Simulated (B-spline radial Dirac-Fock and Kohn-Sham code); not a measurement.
# Po⁵⁰⁺: core levels and X-ray properties

What does theory give for Po⁵⁰⁺? The session works out its X-ray form factor and Compton profile, the binding energy of each subshell and how cheaper methods do for the levels.

Method: a free atom or ion on a radial basis; each step names its model; computed with B-spline radial Dirac-Fock and Kohn-Sham code, version 2.

**1. The atom as given**

The Po⁵⁰⁺ ion, configuration 1s2 2s2 2p6 3s2 3p6 3d10 4s2 4p4.

```yaml
nuclear_charge: 84
electrons: 34
mass_number: 209
nuclear_rms_radius: 5.5628 fm
```

**2. Form factor and Compton profile**

Model: Dirac-Fock average of configuration, finite nucleus; form factor of the spherical density, Waller-Hartree incoherent function, impulse-approximation Compton profiles.

The run's settings:

```ini
task = scatter
Z = 84
charge = 50
configuration = 1s2 2s2 2p6 3s2 3p6 3d10 4s2 4p4
mass_number = 209
rms_radius = 5.5628  # fm
s = [0.0, 0.05, 0.1, 0.15, 0.2, 0.25, 0.3, 0.35, 0.4, 0.45, 0.5, 0.6, 0.7, 0.8, 0.9, 1.0, 1.1, 1.2, 1.4, 1.6, 1.8, 2.0, 2.5, 3.0, 3.5, 4.0, 5.0, 6.0]  # 1/A
pz = [0, 0.1, 0.14, 0.2, 0.27, 0.38, 0.54, 0.75, 1.1, 1.5, 2.1, 2.9, 4.0, 5.6, 7.9, 11.0, 15.0, 22.0, 30.0, 42.0, 59.0]  # a.u.
photon_energy = [2000, 8047.8, 17479.3, 20000, 30000, 50000, 200000, 1000000]  # eV
```

The program writes no log. Results of the run, from its result record (rounded, main fields):

```text
{
  "status": "converged",
  "form_factor [e]": [34.0, 33.975, 33.902, 33.78, 33.61, 33.395, 33.135, 32.833, 32.491, 32.112, 31.698, 30.779, 29.76, 28.667, 27.526, 26.361, 25.193, 24.04, 21.836, 19.823, 18.025, 16.433, 13.163, 10.601, 8.5932, 7.1156, 5.4337, 4.6159],
  "incoherent": [1.4058e-11, 0.025269, 0.1007, 0.22516, 0.39683, 0.61323, 0.87132, 1.1676, 1.4983, 1.8592, 2.2462, 3.0817, 3.9728, 4.8913, 5.8146, 6.7261, 7.6144, 8.4729, 10.089, 11.568, 12.919, 14.153, 16.829, 19.092, 21.063, 22.775, 25.491, 27.436],
  "compton_total [1/a.u.]": [1.3314, 1.3312, 1.3311, 1.3307, 1.33, 1.3287, 1.3259, 1.3208, 1.3086, 1.2894, 1.2507, 1.1834, 1.0723, 0.9076, 0.72662, 0.56339, 0.38595, 0.19156, 0.097083, 0.041604, 0.016375],
  "shells": ["1s1/2", "2s1/2", "2p1/2", "2p3/2", "3s1/2", "3p1/2", "3p3/2", "3d3/2", "3d5/2", "4s1/2", "4p1/2", "4p3/2"],
  "occupation": [2.0, 2.0, 2.0, 4.0, 2.0, 2.0, 4.0, 4.0, 6.0, 2.0, 1.3333, 2.6667],
  "mean_momentum [a.u.]": [94.343, 33.704, 44.042, 37.224, 17.304, 20.527, 18.561, 22.191, 21.537, 10.668, 11.974, 11.258],
  "r2 [bohr^2]": 1.3368,
  "r_inverse [1/bohr]": 573.76,
  "r1 [bohr]": 5.3867,
  "coherent [b]": [763.27, 685.61, 493.96, 447.59, 307.4, 162.76, 18.048, 0.90652],
  "incoherent_cross_section [b]": [0.085861, 1.1855, 3.7128, 4.332, 6.3671, 8.9722, 11.602, 7.0126],
  "radial_jk": {
    "4p": {"j0": [1.0, 0.99756, 0.99027, 0.97821, 0.96154, 0.94046, 0.91522, 0.88613, 0.85353, 0.8178, 0.77934, 0.69597, 0.60701, 0.51602, 0.42637, 0.34107, 0.2626, 0.19282, 0.083723, 0.016564, -0.013612, -0.016329, 0.028733, 0.062463, 0.057669, 0.034364, 0.0022984, 0.0032748], "j2": [0.0, 0.000976, 0.0038868, 0.0086811, 0.015275, 0.023552, 0.03337, 0.044558, 0.056925, 0.070261, 0.084343, 0.11381, 0.14344, 0.17141, 0.19609, 0.21616, 0.23065, 0.23901, 0.23708, 0.21329, 0.1745, 0.12905, 0.031602, -0.0065208, 0.00072536, 0.019935, 0.032255, 0.017206], "r2": 0.13262, "r4": 0.024741, "r6": 0.0058603}
  }
}
```

The scattering functions against s = sin θ / λ:

```
s (1/Å)  f (e)  f / N    S(s)
      0  34.00  1.000       0
  0.100  33.90  0.997  0.1007
  0.200  33.61  0.989  0.3968
  0.300  33.13  0.975  0.8713
  0.400  32.49  0.956   1.498
  0.500  31.70  0.932   2.246
  0.700  29.76  0.875   3.973
  0.900  27.53  0.810   5.815
   1.10  25.19  0.741   7.614
   1.40  21.84  0.642   10.09
   1.80  18.02  0.530   12.92
   2.50  13.16  0.387   16.83
   3.50  8.593  0.253   21.06
   5.00  5.434  0.160   25.49
```

**3. Core and valence levels**

Model: Dirac-Fock average of configuration, Delta-SCF, finite nucleus, first-order Breit with its frequency dependence, self-energy and vacuum polarisation.

Settings, as recorded:

```ini
task = binding
```

The program writes no log. Results of the run, from its result record (rounded, main fields):

```text
{
  "status": "converged",
  "shells": ["K", "L1", "L2", "L3", "M1", "M2", "M3", "M4", "M5", "N1", "N2,3"],
  "total_energy_parts [Ha]": [-20396.9174, 29.000026, -2.99596718, -0.633617328, 23.1524857, -4.83243026],
  "koopmans [eV]": [96411.1, 19721.3, 19035.5, 16569.6, 6749.35, 6446.93, 5865.06, 5389.32, 5266.49, 3199.87, 2939.09],
  "dirac_coulomb [eV]": [96351.4, 19698.2, 19007.8, "-", 6744.51, 6441.33, "-", 5382.97, 5260.61, 3199.3, 2938.52],
  "gaunt [eV]": [-389.49, -46.324, -77.2817, "-", -10.0011, -16.3288, "-", -7.70406, -5.58396, -3.37658, -4.13206],
  "retardation [eV]": [29.227, 4.18791, 7.94534, "-", 1.00724, 1.73412, "-", 0.844536, 0.8268, 0.416483, 0.664028],
  "breit_frequency [eV]": [7.79887, -0.623159, -0.164632, "-", -0.169863, -0.233512, "-", -0.0667154, 0.0171003, -0.0574662, 0.13892],
  "self_energy [eV]": [-238.415, -36.8557, -1.76597, "-", -8.8947, -0.639259, "-", 0.596855, 0.27474, -2.90771, -0.25821],
  "vacuum_polarisation [eV]": [52.5492, 7.71385, 0.612628, "-", 1.82679, 0.157405, "-", -0.0884216, -0.0834533, 0.598324, -0.000136783],
  "binding [eV]": [95813.0, 19626.3, 18937.2, "-", 6728.28, 6426.02, "-", 5376.55, 5256.06, 3193.97, 2934.93],
  "mean_radius [bohr]": [0.0155384, 0.0645516, 0.0529069, 0.0619938, 0.165199, 0.156028, 0.171361, 0.148485, 0.153141, 0.331921, 0.349397]
}
```

total_energy_parts: Dirac-Coulomb, Gaunt, retardation, frequency dependence, self-energy, vacuum polarisation. Blank entries are hole states that did not converge, or in which two open shells of one symmetry are about equally filled, where the average of configuration falls too low.

The binding energies by parts, in eV; the parts add up.

```
level       -ε  relaxation    Breit      QED  binding
   1s  96411.1      -59.72  -352.46  -185.87  95813.0
   2s  19721.3      -23.06   -42.76   -29.14  19626.3
2p1/2  19035.5      -27.72   -69.50    -1.15  18937.2
   3s   6749.4       -4.84    -9.16    -7.07   6728.3
3p1/2   6446.9       -5.59   -14.83    -0.48   6426.0
3d3/2   5389.3       -6.35    -6.93     0.51   5376.6
3d5/2   5266.5       -5.88    -4.74     0.19   5256.1
   4s   3199.9       -0.57    -3.02    -2.31   3194.0
   4p   2939.1       -0.57    -3.33    -0.26   2934.9
```

**4. Dirac LDA, for comparison**

Model: Dirac-Kohn-Sham LDA (Slater exchange, VWN correlation), finite nucleus, spherical and without spin polarisation.

Settings, as recorded:

```ini
task = binding-ladder
method = lda,vwn
relativity = dirac
```

The program writes no log. Results of the run, from its result record (rounded, main fields):

```text
{
  "status": "converged",
  "shells": ["K", "L1", "L2", "L3", "M1", "M2", "M3", "M4", "M5", "N1", "N2,3"],
  "minus_eigenvalue [eV]": [95637.2, 19418.7, 18790.2, 16330.7, 6604.63, 6325.8, 5752.64, 5305.35, 5182.57, 3158.74, 2908.52],
  "delta_scf [eV]": [96341.4, 19580.0, 18989.8, 16499.9, 6671.88, 6396.99, 5817.83, 5380.24, 5255.42, 3193.54, 2942.32],
  "total_energy [Ha]": -20390.6836,
  "dirac_fock_binding [eV]": [95813.0, 19626.3, 18937.2, "-", 6728.28, 6426.02, "-", 5376.55, 5256.06, 3193.97, 2934.93]
}
```

Beside the Dirac-Fock ΔSCF result with Breit and QED, in eV:

```
level       -ε    miss     ΔSCF    miss  Dirac-Fock
    K  95637.2  -175.8  96341.4  +528.4     95813.0
   L1  19418.7  -207.6  19580.0   -46.4     19626.3
   L2  18790.2  -147.0  18989.8   +52.6     18937.2
   M1   6604.6  -123.7   6671.9   -56.4      6728.3
   M2   6325.8  -100.2   6397.0   -29.0      6426.0
   M4   5305.4   -71.2   5380.2    +3.7      5376.6
   M5   5182.6   -73.5   5255.4    -0.6      5256.1
   N1   3158.7   -35.2   3193.5    -0.4      3194.0
 N2,3   2908.5   -26.4   2942.3    +7.4      2934.9
```

**5. The levels by non-relativistic HF**

Model: non-relativistic Hartree-Fock, average of configuration, point nucleus.

The run's settings:

```ini
task = binding-ladder
method = hf
relativity = nr
```

The program writes no log. Results of the run, from its result record (rounded, main fields):

```text
{
  "status": "converged",
  "shells": ["1s", "2s", "2p", "3s", "3p", "3d", "4s", "4p"],
  "minus_eigenvalue [eV]": [86340.7, 16962.6, 16434.1, 6008.73, 5761.92, 5316.5, 2938.57, 2826.98],
  "delta_scf [eV]": [86293.3, 16944.2, "-", 6004.94, "-", 5310.58, 2938.1, 2826.47],
  "total_energy [Ha]": -18851.656
}
```

Blank entries are hole states that did not converge, or in which two open shells of one symmetry are about equally filled, where the average of configuration falls too low.

Against the Dirac-Fock value with Breit and QED (eV):

```
level       -ε     miss     ΔSCF     miss  Dirac-Fock
   1s  86340.7  -9472.3  86293.3  -9519.8     95813.0
   2s  16962.6  -2663.7  16944.2  -2682.1     19626.3
   3s   6008.7   -719.6   6004.9   -723.3      6728.3
   3d   5316.5    +12.2   5310.6     +6.3      5304.3
   4s   2938.6   -255.4   2938.1   -255.9      3194.0
   4p   2827.0   -108.0   2826.5   -108.5      2934.9
```

Spin-orbit partners are averaged with weights 2j + 1.

**6. Methods side by side**

| method | level | eigenvalue miss (%) | ΔSCF miss (%) | time |
| --- | --- | --- | --- | --- |
| Dirac LDA | K | -0.18 | +0.55 | 1.5 s |
| non-relativistic HF | 1s | -9.89 | -9.94 | 0.2 s |
| Dirac-Fock + Breit + QED | all | - | reference | 2.8 s |

Times cover the ground state and all hole states of a step, on one thread of a shared host; states solved in an earlier step are reused, and a first call can include compiling.

**7. Outcome**

| quantity | value |
| --- | --- |
| rms radius of the electron cloud | 0.198 bohr |
| form factor halves at | 1.9 1/Å |
| Compton profile at zero | 1.331 1/a.u. |
| deepest level listed, K (1s) | 95813.0 eV |
| least bound, N2,3 (4p) | 2934.9 eV |
| ionisation energy, NIST (theoretical) | 2873.00 eV |
| Dirac LDA, K: eigenvalue / ΔSCF | 95637.2 / 96341.4 eV |
| non-relativistic HF, 1s: eigenvalue / ΔSCF | 86340.7 / 86293.3 eV |

**Reading.** The form factor starts at the 34 electrons and halves by s = 1.9 1/Å. Incoherent scattering outweighs coherent from 1000 keV on, among the energies asked. For K (1s), relaxation takes off 59.7 eV, Breit terms shift it by -352.46 and QED by -185.87 eV. NIST's ionisation energy differs by -61.93 eV from the least binding energy; the calculation averages open shells over their j components and terms. Dirac LDA misses the K level by -0.2 % with its eigenvalue and by +0.6 % with ΔSCF. Breit and QED terms, which only the reference holds, shift this level by tenths of a per cent, so the eigenvalue's nearness can be cancellation. Non-relativistic HF misses the 1s level by -9.9 % with its eigenvalue and by -9.9 % with ΔSCF, as relativity is missing. The Hartree-Fock and Dirac-Fock values hold no electron correlation.
